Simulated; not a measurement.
Geometry optimisation, DFT PBE, scalar-relativistic, plane waves, PAW.

input.yaml

```yaml
crystal:
  lattice:
    - [0.0, 4.8307, 4.8307]
    - [4.8307, 0.0, 4.8307]
    - [4.8307, 4.8307, 0.0]
  atoms:
    - { symbol: Ca, position: [0.0, 0.0, 0.0] }
    - { symbol: O, position: [0.25, 0.25, 0.25] }
    - { symbol: Ca, position: [0.0, 0.0, 0.5] }
    - { symbol: O, position: [0.25, 0.25, 0.75] }
    - { symbol: Ca, position: [0.0, 0.5, 0.0] }
    - { symbol: O, position: [0.25, 0.75, 0.25] }
    - { symbol: Ca, position: [0.0, 0.5, 0.5] }
    - { symbol: O, position: [0.25, 0.75, 0.75] }
    - { symbol: Ca, position: [0.5, 0.0, 0.0] }
    - { symbol: O, position: [0.75, 0.25, 0.25] }
    - { symbol: Ca, position: [0.5, 0.0, 0.5] }
    - { symbol: O, position: [0.75, 0.25, 0.75] }
    - { symbol: Ca, position: [0.5, 0.5, 0.0] }
    - { symbol: O, position: [0.75, 0.75, 0.25] }
    - { symbol: Ca, position: [0.5, 0.5, 0.5] }
    - { symbol: O, position: [0.75, 0.75, 0.75] }
    - { symbol: C, position: [0.1162012, 0.1301799, 0.1274933], spin: 1.0 }
magnetization:
  spin_polarized: true
basis:
  ecutwfc: 420.0
kpoints:
  mp_grid: { grid: [2, 2, 2] }
hamiltonian:
  xc: pbe
scf:
  occupations: { method: fermi_dirac, width: 0.02 }
  lower_state_search: "off"
relax:
  f_tol: 0.03
  max_steps: 60
  adjacent_minimum: "off"
```

Launched with:

```bash
$ dft run input.yaml --threads 2 --pin off --max-ram 5120MiB --backend cpu --events-out ev --progress --plain --runs-dir out
```

Problem. Where does it end, and by what steps?

Solution. The run converged. Limits of this set-up: coarse k mesh, a small cell, in which the defect meets its images, a typed lattice constant that wasn't relaxed here. After 11 steps the energy has fallen by 5.111 eV; C17 moved furthest, 1.72 Å. Parted: Ca1–O10 (2.42 → 3.29 Å), Ca3–O10 (2.42 → 3.29 Å), Ca5–O10 (2.42 → 3.29 Å), Ca9–C17 (2.14 → 4.00 Å). Joined: O10–C17 (2.04 → 1.29 Å), Ca11–C17 (3.97 → 2.63 Å), Ca13–C17 (3.96 → 2.63 Å), Ca15–C17 (3.96 → 2.63 Å).

| step | energy less start (eV) | largest force component (eV/Å) | accepted |
| --- | --- | --- | --- |
| 0 | 0.0000 | 2.112 | yes |
| 1 | -1.4566 | 1.811 | yes |
| 2 | -2.4350 | 2.091 | yes |
| 3 | -3.2940 | 1.966 | yes |
| 4 | -3.5348 | 3.281 | yes |
| 5 | -4.0281 | 1.637 | yes |
| 6 | -4.3438 | 1.144 | yes |
| 7 | -4.6303 | 0.423 | yes |
| 8 | -4.8916 | 0.309 | yes |
| 9 | -5.0856 | 0.160 | yes |
| 10 | -5.1104 | 0.032 | yes |
| 11 | -5.1107 | 0.008 | yes |

```xyz
17
Lattice="0.0000 4.8307 4.8307 4.8307 0.0000 4.8307 4.8307 4.8307 0.0000" Properties=species:S:1:pos:R:3
Ca -0.174 0.115 0.116
O 2.281 2.458 2.459
Ca 2.301 2.589 0.116
O 4.789 4.966 2.459
Ca 2.301 0.115 2.590
O 4.789 2.458 4.967
Ca 4.664 2.582 2.583
O 7.154 4.923 4.924
Ca -0.084 2.500 2.501
O 2.972 4.274 4.274
Ca 2.256 4.990 2.386
O 4.739 7.338 4.939
Ca 2.257 2.385 4.990
O 4.739 4.938 7.339
Ca 4.862 4.989 4.990
O 7.139 7.338 7.339
C 2.228 0.188 0.189
```

Whether the end is a true minimum wasn't checked by a vibrational analysis.

Run time: 89 s on 2 threads of Arm Neoverse V1 (shared host), peak memory 0.69 GiB.
